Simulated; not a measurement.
# GeSbTe3: N on a Te site

Aim: put N on a Te site into a supercell of GeSbTe3 (R3m host), relax it, and see where its spin, its levels and any extra charge sit.

Computed with an electronic-structure code (DFT PBE, scalar-relativistic, plane waves, PAW, unless a step's input says otherwise).

**1. The starting structure**

The structure is trigonal, space group R3m (No. 160). The conventional cell has a = 4.207 Å, b = 4.207 Å, c = 29.614 Å, α = 90.00°, β = 90.00°, γ = 120.00°. Around Ge (site symmetry 3m) lie 6 Te at 2.86 to 3.14 Å. Sb (site symmetry 3m) has 6 Te at 3.04 to 3.12 Å in its first shell of neighbours. Te (site symmetry 3m) has 3 Sb at 3.12 Å and 3 Ge at 3.14 Å in its first shell of neighbours. Around Te (site symmetry 3m) lie 3 Sb at 3.04 Å. Te (site symmetry 3m) has 3 Ge at 2.86 Å in its first shell of neighbours.

Coordinates:

```cif
data_structure
_symmetry_space_group_name_H-M 'R3m:H'
_symmetry_Int_Tables_number 160
_cell_length_a 4.2070
_cell_length_b 4.2070
_cell_length_c 29.6144
_cell_angle_alpha 90.000
_cell_angle_beta 90.000
_cell_angle_gamma 120.000
_cell_volume 453.91
loop_
_atom_site_label
_atom_site_type_symbol
_atom_site_symmetry_multiplicity
_atom_site_Wyckoff_symbol
_atom_site_fract_x
_atom_site_fract_y
_atom_site_fract_z
_atom_site_occupancy
Ge1 Ge 3 a 0.33333 0.66667 0.26449 1
Sb1 Sb 3 a 0.33333 0.66667 0.06437 1
Te1 Te 3 a 0.66667 0.33333 0.33169 1
Te2 Te 3 a 0.66667 0.33333 0.12591 1
Te3 Te 3 a 0.00000 0.00000 0.21354 1
```

The runs take a perfect supercell of 60 atoms; the defect goes to fractional position (0.416, 0.166, 0.497).

**2. The perfect supercell**

The input, input.yaml:

```yaml
crystal:
  lattice:
    - [-4.20696, -7.28667, 0.0]
    - [10.5174, -3.643334, 1.0e-06]
    - [0.0, 2.42889, 19.742925]
  atoms:
    - { symbol: Ge, position: [0.249093, 0.099637, 0.896735] }
    - { symbol: Ge, position: [0.749093, 0.099637, 0.896735] }
    - { symbol: Ge, position: [0.582426, 0.43297, 0.896734] }
    - { symbol: Ge, position: [0.66576, 0.266304, 0.396736] }
    - { symbol: Ge, position: [0.082426, 0.43297, 0.896734] }
    - { symbol: Ge, position: [0.16576, 0.266304, 0.396736] }
    - { symbol: Ge, position: [0.91576, 0.766304, 0.896736] }
    - { symbol: Ge, position: [0.999093, 0.599637, 0.396735] }
    - { symbol: Ge, position: [0.41576, 0.766304, 0.896736] }
    - { symbol: Ge, position: [0.499093, 0.599637, 0.396735] }
    - { symbol: Ge, position: [0.332426, 0.93297, 0.396734] }
    - { symbol: Ge, position: [0.832426, 0.93297, 0.396734] }
    - { symbol: Sb, position: [0.165708, 0.066283, 0.596549] }
    - { symbol: Sb, position: [0.665708, 0.066283, 0.596549] }
    - { symbol: Sb, position: [0.499042, 0.399617, 0.596551] }
    - { symbol: Sb, position: [0.582375, 0.23295, 0.09655] }
    - { symbol: Sb, position: [0.999042, 0.399617, 0.596551] }
    - { symbol: Sb, position: [0.082375, 0.23295, 0.09655] }
    - { symbol: Sb, position: [0.832375, 0.73295, 0.59655] }
    - { symbol: Sb, position: [0.915708, 0.566283, 0.096549] }
    - { symbol: Sb, position: [0.332375, 0.73295, 0.59655] }
    - { symbol: Sb, position: [0.415708, 0.566283, 0.096549] }
    - { symbol: Sb, position: [0.249042, 0.899617, 0.096551] }
    - { symbol: Sb, position: [0.749042, 0.899617, 0.096551] }
    - { symbol: Te, position: [0.415983, 0.166393, 0.497539] }
    - { symbol: Te, position: [0.915983, 0.166393, 0.497539] }
    - { symbol: Te, position: [0.749317, 0.499727, 0.497541] }
    - { symbol: Te, position: [0.83265, 0.33306, 0.99754] }
    - { symbol: Te, position: [0.249317, 0.499727, 0.497541] }
    - { symbol: Te, position: [0.33265, 0.33306, 0.99754] }
    - { symbol: Te, position: [0.08265, 0.83306, 0.49754] }
    - { symbol: Te, position: [0.165983, 0.666393, 0.997539] }
    - { symbol: Te, position: [0.58265, 0.83306, 0.49754] }
    - { symbol: Te, position: [0.665983, 0.666393, 0.997539] }
    - { symbol: Te, position: [0.499317, 0.999727, 0.997541] }
    - { symbol: Te, position: [0.999317, 0.999727, 0.997541] }
    - { symbol: Te, position: [0.33024, 0.132096, 0.188864] }
    - { symbol: Te, position: [0.83024, 0.132096, 0.188864] }
    - { symbol: Te, position: [0.663573, 0.465429, 0.188863] }
    - { symbol: Te, position: [0.746906, 0.298762, 0.688862] }
    - { symbol: Te, position: [0.163573, 0.465429, 0.188862] }
    - { symbol: Te, position: [0.246906, 0.298762, 0.688862] }
    - { symbol: Te, position: [0.996906, 0.798762, 0.188862] }
    - { symbol: Te, position: [0.08024, 0.632096, 0.688864] }
    - { symbol: Te, position: [0.496906, 0.798762, 0.188862] }
    - { symbol: Te, position: [0.58024, 0.632096, 0.688864] }
    - { symbol: Te, position: [0.413573, 0.965429, 0.688863] }
    - { symbol: Te, position: [0.913573, 0.965429, 0.688863] }
    - { symbol: Te, position: [0.088976, 0.03559, 0.320314] }
    - { symbol: Te, position: [0.588977, 0.035591, 0.320317] }
    - { symbol: Te, position: [0.42231, 0.368924, 0.320316] }
    - { symbol: Te, position: [0.505643, 0.202257, 0.820315] }
    - { symbol: Te, position: [0.92231, 0.368924, 0.320316] }
    - { symbol: Te, position: [0.005643, 0.202257, 0.820315] }
    - { symbol: Te, position: [0.755643, 0.702257, 0.320315] }
    - { symbol: Te, position: [0.838976, 0.53559, 0.820314] }
    - { symbol: Te, position: [0.255643, 0.702257, 0.320315] }
    - { symbol: Te, position: [0.338976, 0.53559, 0.820314] }
    - { symbol: Te, position: [0.17231, 0.868924, 0.820316] }
    - { symbol: Te, position: [0.67231, 0.868924, 0.820316] }
basis:
  ecutwfc: 420
  fft_grid_basis: typed
kpoints:
  mp_grid: { grid: [2, 1, 1] }
hamiltonian:
  xc: pbe
  pseudopotentials: { kind: paw }
scf:
  occupations: { method: gaussian, width: 0.05 }
output:
  forces: true
  stress: false
  eigenvalues: true
  bader: false
  write_density: true
  volumetric_format: npy
```

Command:

```bash
> dft run input.yaml --threads 8 --pin off --max-ram 16384MiB --backend cpu --events-out ev --progress --plain --runs-dir out
```

The log of the run, cut to the lines that bear on the results:

```text
Warning: the atoms were moved onto the symmetric positions of the space group found under crystal.symmetry.tolerance 1.0e-5 (fractional; no operation is sought that the atoms, as they stand in a round, miss by more than twice it, and no atom is moved by as much as it), and the run uses [...]
Warning: RAYON_NUM_THREADS=8 ignored (pool sized by the plan → 8); use --threads N
[...]
Pseudopotentials: kind: paw
Pseudopotential: Ge, paw, valence charge 14, recommended cutoff 420 eV (normal), Ge.paw
Pseudopotential: Sb, paw, valence charge 15, recommended cutoff 420 eV (normal), Sb.paw
Pseudopotential: Te, paw, valence charge 16, recommended cutoff 420 eV (normal), Te.paw
Functional definition: PBE
[...]
Crystal: 60 atoms, lattice volume = 1815.642 Å³
[...]
SCF iter  10: F=-380635.525115 eV  HF=-380635.525115 eV  |F-HF|=1.48e-8  |Δ(HF+E_count)|=   4.14e-8  Δρ=7.87e-7  dr2=3.81e-8  ethr=1.08e-11  ⟨swp⟩=12.5  Hψ=6142  notcnv=0
[...]
SCF converged after 10 iterations
Free energy (F): -380635.525115 eV
[...]
E sigma→0 (E₀):  -380635.496573 eV
Entropy (-TS):   -0.057085 eV (-0.951 meV/atom)
Fermi energy:    8.924769 eV
[...]
--- Forces (eV/Å), atoms counted from 1 ---
  atom   1  Ge    -0.05372247     0.07597271    -0.03849319
  atom   2  Ge    -0.05372247     0.07597271    -0.03849319
  atom   3  Ge    -0.05372247     0.07597271    -0.03849319
  atom   4  Ge    -0.05372247     0.07597271    -0.03849319
  atom   5  Ge    -0.05372247     0.07597271    -0.03849319
  atom   6  Ge    -0.05372247     0.07597271    -0.03849319
  atom   7  Ge    -0.05372247     0.07597271    -0.03849319
  atom   8  Ge    -0.05372247     0.07597271    -0.03849319
[...]
--- Band table (eV) ---
[...]
```

Run time: 24 s. Hardware: 8 threads of Intel Xeon Platinum 8259CL at 2.50GHz (Skylake/Cascade Lake), shared host; peak memory 8.3 GiB.

**3. Relaxing the defect cell**

Atoms within 3.2 Å of the site are nudged at random by about 0.03 Å, and the nearest get small starting moments, so that symmetry and spin can break.

input.yaml, as its differences from that of step 2:

```diff
@@ -9,5 +9,5 @@
     - { symbol: Ge, position: [0.582426, 0.43297, 0.896734] }
-    - { symbol: Ge, position: [0.66576, 0.266304, 0.396736] }
+    - { symbol: Ge, position: [0.6646988315, 0.2701255176, 0.3979905979], spin: 0.5 }
     - { symbol: Ge, position: [0.082426, 0.43297, 0.896734] }
-    - { symbol: Ge, position: [0.16576, 0.266304, 0.396736] }
+    - { symbol: Ge, position: [0.1692542552, 0.2669234142, 0.4000215566], spin: 0.5 }
     - { symbol: Ge, position: [0.91576, 0.766304, 0.896736] }
@@ -16,7 +16,7 @@
     - { symbol: Ge, position: [0.499093, 0.599637, 0.396735] }
-    - { symbol: Ge, position: [0.332426, 0.93297, 0.396734] }
+    - { symbol: Ge, position: [0.3260491927, 0.9306453468, 0.3963214418], spin: 0.5 }
     - { symbol: Ge, position: [0.832426, 0.93297, 0.396734] }
-    - { symbol: Sb, position: [0.165708, 0.066283, 0.596549] }
-    - { symbol: Sb, position: [0.665708, 0.066283, 0.596549] }
-    - { symbol: Sb, position: [0.499042, 0.399617, 0.596551] }
+    - { symbol: Sb, position: [0.167545074, 0.065287382, 0.596127312], spin: 0.5 }
+    - { symbol: Sb, position: [0.6652187433, 0.0656009356, 0.598257263], spin: 0.5 }
+    - { symbol: Sb, position: [0.4961609512, 0.3995747929, 0.5942440589], spin: 0.5 }
     - { symbol: Sb, position: [0.582375, 0.23295, 0.09655] }
@@ -30,3 +30,3 @@
     - { symbol: Sb, position: [0.749042, 0.899617, 0.096551] }
-    - { symbol: Te, position: [0.415983, 0.166393, 0.497539] }
+    - { symbol: "N", position: [0.4105943299, 0.1669841229, 0.4974266548], spin: 0.5 }
     - { symbol: Te, position: [0.915983, 0.166393, 0.497539] }
@@ -66,2 +66,4 @@
     - { symbol: Te, position: [0.67231, 0.868924, 0.820316] }
+magnetization:
+  spin_polarized: true
 basis:
@@ -79,5 +81,10 @@
   stress: false
-  eigenvalues: true
+  eigenvalues: false
   bader: false
-  write_density: true
+  write_density: false
   volumetric_format: npy
+  populations: true
+relax:
+  adjacent_minimum: "off"
+  max_steps: 30
+  f_tol: 0.05
```

Command:

```bash
> dft run input.yaml --threads 8 --pin off --max-ram 16384MiB --backend cpu --events-out ev --progress --plain --runs-dir out
```

The log of the run:

```text
settings of this run that can trade accuracy for cost: output.eigenvalues: false. Do not mix this run's numbers with those of runs without the same settings; the input reference describes each key
Warning: RAYON_NUM_THREADS=8 ignored (pool sized by the plan → 8); use --threads N
Engine: dft, x86_64-unknown-linux-gnu
Pseudopotentials: kind: paw
Pseudopotential: Ge, paw, valence charge 14, recommended cutoff 420 eV (normal), Ge.paw
Pseudopotential: Sb, paw, valence charge 15, recommended cutoff 420 eV (normal), Sb.paw
Pseudopotential: N, paw, valence charge 5, recommended cutoff 420 eV (normal), N.paw
Pseudopotential: Te, paw, valence charge 16, recommended cutoff 420 eV (normal), Te.paw
Functional definition: PBE
  parameter kappa = 0.804
  parameter beta = 0.06672455060314922
  exchange = pbe_x(kappa = kappa, mu = beta*pi^2/3)
  correlation = pbe_c(beta = beta)
Crystal: 60 atoms, lattice volume = 1815.642 Å³
Basis set: ecut = 420 eV, 35507 PW (Γ), exchange–correlation on 120×150×270 points (8 copies of the dense FFT grid, shifted against one another)
Bands: 550, of which v1, the nominal top of the filled ones, is band 457 counted from 1 (456 counted from 0)
Symmetry: 1 space group operations
Space group: P1 (ITA 1), of the structure as read, at distance tolerance 1.2e-4 Å
Magnetic group: BNS 1.1 (UNI 1), of the structure as read, at distance tolerance 1.2e-4 Å
k-points: 2
Non-local potential: Ge, projectors of the file, l = 0: 2, l = 1: 2, l = 2: 3, l = 3: 1
Non-local potential: Sb, projectors of the file, l = 0: 2, l = 1: 2, l = 2: 2, l = 3: 2
Non-local potential: N, projectors of the file, l = 0: 2, l = 1: 2, l = 2: 1
Non-local potential: Te, projectors of the file, l = 0: 2, l = 1: 2, l = 2: 2, l = 3: 2
PAW form: soft (Blöchl's): semilocal exchange-correlation on the pseudo side does not see the compensation charge
PAW one-centre angular grid: Ge, 590 points (default); XC on 64 Gauss nodes
PAW one-centre angular grid: Sb, 590 points (default); XC on 64 Gauss nodes
PAW one-centre angular grid: N, 110 points (default); XC on 64 Gauss nodes
PAW one-centre angular grid: Te, 590 points (default); XC on 64 Gauss nodes
Initial density: superposition of atomic densities (chi_scale 0.1, normalization cell, long waves kept (reshape's long-wave potential 0.50 eV rms))
Starting moments: Σ|m| = 3.5 μB on 7 of 60 sites
Initial wavefunctions: pseudopotential atomic-orbital guess
Functional: x = pbe(κ = 0.804, μ = 0.2195149727645171), c = pbe(β = 0.06672455060314922)
SCF iter   1: F=—  HF=-374042.717344 eV  |F-HF|=—  |Δ(HF+E_count)|=         —  Δρ=2.57e-2 (↑2.57e-2 ↓2.09e-2)  dr2=1.97e2  dr2_m=2.16e0  M=0.399 μB ∫|m|=0.546 μB  β_m=0.30  ethr=3.10e-3  ⟨swp⟩=6.0  Hψ=8095  notcnv=0  defer=16
preconditioner: auto → Kerker (q_TF=auto, 2.433 Å⁻¹)  [metal: Δε(μ)=0.008 eV  Ē_g=8.282 eV  σ=0.050 eV  W_gap=0.09  n_scr=438 (ndim 8)  ℏωp=15.7 eV  f_vac=0.004  D(μ)=38.43/eV (n_scr^D=230)]
spin=Collinear: Kerker preconditioning applied to the charge; magnetization (m = ρ↑ − ρ↓) channel mixes plain (no charge-response kernel on spin).
SCF iter   2: F=—  HF=-374038.892987 eV  |F-HF|=—  |Δ(HF+E_count)|=    3.82e0  Δρ=1.93e-2 (↑1.76e-2 ↓1.93e-2)  dr2=6.69e1  dr2_m=1.04e0  M=0.056 μB ∫|m|=0.447 μB  β_m=0.30  ethr=3.10e-3  ⟨swp⟩=2.2  Hψ=3205  notcnv=0  defer=228
preconditioner: auto → Resta (q_TF=auto, 2.433 Å⁻¹)  ε∞=4.6  [insulator: Δε(μ)=0.076 eV  Ē_g=8.253 eV  σ=0.050 eV  W_gap=0.71  n_scr=438 (ndim 8)  ℏωp=15.7 eV  f_vac=0.004  D(μ)=13.04/eV (n_scr^D=44)  ε∞_Penn≈4.6]
spin=Collinear: Resta preconditioning applied to the charge; magnetization (m = ρ↑ − ρ↓) channel mixes plain (no charge-response kernel on spin).
SCF iter   3: F=—  HF=-374035.632598 eV  |F-HF|=—  |Δ(HF+E_count)|=    3.26e0  Δρ=8.16e-3 (↑8.16e-3 ↓8.03e-3)  dr2=4.17e1  dr2_m=5.07e-1  M=0.362 μB ∫|m|=0.713 μB  β_m=0.30  ethr=3.10e-3  ⟨swp⟩=3.5  Hψ=3813  notcnv=0  defer=288
[... 161 lines left out ...]
    - { symbol: Te, position: [0.9915927464281413, 0.9879253086454854, 0.996961874466618] }
    - { symbol: Te, position: [0.32626587238328325, 0.11883473904022124, 0.18655457219200244] }
    - { symbol: Te, position: [0.8239845262548056, 0.11849705051841679, 0.18799672559174196] }
    - { symbol: Te, position: [0.6536604412132105, 0.4505809947485063, 0.18682760072924218] }
    - { symbol: Te, position: [0.7584129678414828, 0.31109184902577947, 0.6875136146475459] }
    - { symbol: Te, position: [0.16157468399674907, 0.45110631291710745, 0.18637006131208683] }
    - { symbol: Te, position: [0.25709173053473683, 0.31483515454549427, 0.6878414867406448] }
    - { symbol: Te, position: [0.9891061981329676, 0.7865829981800105, 0.18554878424508303] }
    - { symbol: Te, position: [0.09031809991853834, 0.6449897925595522, 0.6863116440911141] }
    - { symbol: Te, position: [0.49132559167433026, 0.7878053816911864, 0.18887608134010844] }
    - { symbol: Te, position: [0.5928961959617215, 0.6397278022320343, 0.6811800389459635] }
    - { symbol: Te, position: [0.4214768879265318, 0.9720371809158354, 0.6863413376882966] }
    - { symbol: Te, position: [0.930523972666716, 0.9897570876981975, 0.6829681296513709] }
    - { symbol: Te, position: [0.09427347498178366, 0.043049447547123906, 0.3221473975727276] }
    - { symbol: Te, position: [0.6015378276093524, 0.04786295812828267, 0.3244517518921106] }
    - { symbol: Te, position: [0.43396922217497125, 0.37454462325231697, 0.32659885320607435] }
    - { symbol: Te, position: [0.49197894521313273, 0.19524457364162068, 0.8201701147012344] }
    - { symbol: Te, position: [0.9310000979645884, 0.37563664446984746, 0.32210258853224655] }
    - { symbol: Te, position: [-0.007053997764227354, 0.19105431513601712, 0.8216458977998068] }
    - { symbol: Te, position: [0.7627146315256452, 0.7091345180863182, 0.3206223847101261] }
    - { symbol: Te, position: [0.8228310977625297, 0.5311402902371001, 0.8204932324311683] }
    - { symbol: Te, position: [0.2612719025639111, 0.7062582075384937, 0.32030819636100916] }
    - { symbol: Te, position: [0.32616259861965075, 0.5319902630364515, 0.821176490122496] }
    - { symbol: Te, position: [0.15882282070426154, 0.8631234348217321, 0.8223041420983993] }
    - { symbol: Te, position: [0.6553642342196708, 0.8609413172577801, 0.8209450067126762] }
--- Löwdin populations: 60 sites ---
  site symbol       q [e]    m [muB]
     0     Ge     14.1010    -0.0000
     1     Ge     14.0969    -0.0000
     2     Ge     14.0993     0.0000
     3     Ge     14.0671    -0.0000
     4     Ge     14.0960     0.0000
     5     Ge     14.0778    -0.0000
     6     Ge     14.0965    -0.0000
     7     Ge     14.0968    -0.0000
     8     Ge     14.1057    -0.0000
     9     Ge     14.0957    -0.0000
    10     Ge     14.0591    -0.0000
    11     Ge     14.0945    -0.0000
    12     Sb     14.4511     0.0000
    13     Sb     14.4545    -0.0000
    14     Sb     14.4347     0.0000
    15     Sb     14.7251     0.0000
    16     Sb     14.7241    -0.0000
    17     Sb     14.7251     0.0000
    18     Sb     14.7199     0.0000
    19     Sb     14.7208     0.0000
    20     Sb     14.7212    -0.0000
    21     Sb     14.7165     0.0000
    22     Sb     14.7286     0.0000
    23     Sb     14.7294     0.0000
    24      N      5.9274    -0.0000
    25     Te     16.0032    -0.0000
    26     Te     16.0286     0.0000
    27     Te     16.0490     0.0000
    28     Te     16.0151     0.0000
    29     Te     16.0373     0.0000
    30     Te     16.0379     0.0000
    31     Te     16.0382     0.0000
    32     Te     16.0146    -0.0000
    33     Te     16.0274    -0.0000
    34     Te     16.0414    -0.0000
    35     Te     16.0394     0.0000
    36     Te     16.0629     0.0000
    37     Te     16.0667    -0.0000
    38     Te     16.0799    -0.0000
    39     Te     16.0506    -0.0000
    40     Te     16.0858    -0.0000
    41     Te     16.0591     0.0000
    42     Te     16.0594    -0.0000
    43     Te     16.0440     0.0000
    44     Te     16.0606    -0.0000
    45     Te     16.1216     0.0000
    46     Te     16.0258     0.0000
    47     Te     16.2077    -0.0000
    48     Te     15.8865     0.0000
    49     Te     15.9101     0.0000
    50     Te     15.8938    -0.0000
    51     Te     15.8877     0.0000
    52     Te     15.8363     0.0000
    53     Te     15.8735    -0.0000
    54     Te     15.9021     0.0000
    55     Te     15.8737    -0.0000
    56     Te     15.8852     0.0000
    57     Te     15.8921     0.0000
    58     Te     15.8744    -0.0000
    59     Te     15.8521     0.0000
  spilling = 0.002532 (of n_electrons = 913.000000)
settings of this run that can trade accuracy for cost: output.eigenvalues: false. Do not mix this run's numbers with those of runs without the same settings; the input reference describes each key
```

Run time: 12 min. Hardware: 8 threads of Intel Xeon Platinum 8259CL at 2.50GHz (Skylake/Cascade Lake), shared host; peak memory 12 GiB.

| step | energy from step 1 (eV) | largest force component (eV/Å) |
| --- | --- | --- |
| 1 | 0.000 | 0.477 |
| 2 | -0.488 | 0.714 |
| 3 | -0.866 | 1.247 |
| 4 | -1.435 | 1.552 |
| 5 | -2.024 | 0.771 |
| 6 | -2.231 | 1.162 |
| 7 | -2.452 | 0.607 |
| 8 | -2.585 | 0.252 |
| 9 | -2.637 | 0.157 |
| 10 | -2.659 | 0.148 |
| 11 | -2.670 | 0.052 |
| 12 | -2.677 | 0.085 |
| 13 | -2.687 | 0.104 |
| 14 | -2.697 | 0.080 |
| 15 | -2.602 | 0.294 |
| 16 | -2.707 | 0.042 |

(Continued in part 2 of 3.)
